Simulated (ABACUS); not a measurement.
The system is ZrIn3.

```xyz
4
Lattice="-2.1315 2.1315 4.9351 2.1315 -2.1315 4.9351 2.1315 2.1315 -4.9351" Properties=species:S:1:pos:R:3 pbc="T T T"
In    0.0000    0.0000    4.9351
In    0.0000    2.1315    2.4676
In    2.1315    0.0000    2.4676
Zr    0.0000    0.0000    0.0000
```

The cell comes from a database or a generator and needn't be the stable form of this composition.

| Item | Value |
| --- | --- |
| Program | ABACUS 3.10.1 |
| Task | single point |
| Functional | PBE |
| Potentials or basis | PseudoDojo NC SR 0.4.1 PBE standard |
| Cutoff | 966 eV |
| Density cutoff | 3864 eV |
| Basis | plane waves |
| k mesh | 9 × 9 × 9 |
| Occupations | fermi-dirac, width 0.05 eV |
| Spin | no spin polarisation |

On this cell: pressure 1.7 GPa; largest force under 0.003 eV/Å; band gap on the k mesh none (metal or under the smearing width).

The same run follows on a disturbed copy (atoms moved at random, drawn with an rms of 0.05 Å):

```
CELL_PARAMETERS angstrom
-2.13152 2.13152 4.93511
2.13152 -2.13152 4.93511
2.13152 2.13152 -4.93511
ATOMIC_POSITIONS crystal
In 0.51082 0.49245 0.00158
In 0.75601 0.25040 0.50703
In 0.24172 0.74750 0.48889
Zr 0.99689 0.00207 0.99950
```

**Question.** What changes?

**Answer.** The energy (extrapolated to zero smearing) moves by +6.3 meV/atom; pressure 1.8 GPa; largest force 0.459 eV/Å; band gap on the k mesh none (metal or under the smearing width).

Forces in eV/Å, atoms in the order of the input:
```
In   0.289 -0.354 -0.038
In  -0.073 -0.260  0.029
In   0.057  0.300  0.015
Zr  -0.273  0.313 -0.006
```

Stress tensor (GPa, compression positive):
```
 1.89 -0.08 -0.06
-0.08  1.83  0.24
-0.06  0.24  1.62
```

Caveats: there are fewer bands than atomic start orbitals, so a level may be missed at k points of high symmetry.

Cost: of two timed runs behind this (PBE single point; inputs of 4 atoms), the shorter took 92 s of wall time and the longer 8.3 min, on 4 MPI ranks of Intel Xeon Platinum 8488C (Sapphire Rapids). Launch command: `OMP_NUM_THREADS=1 mpirun -np 4 abacus > log`. The hosts were shared, so the times are rough.
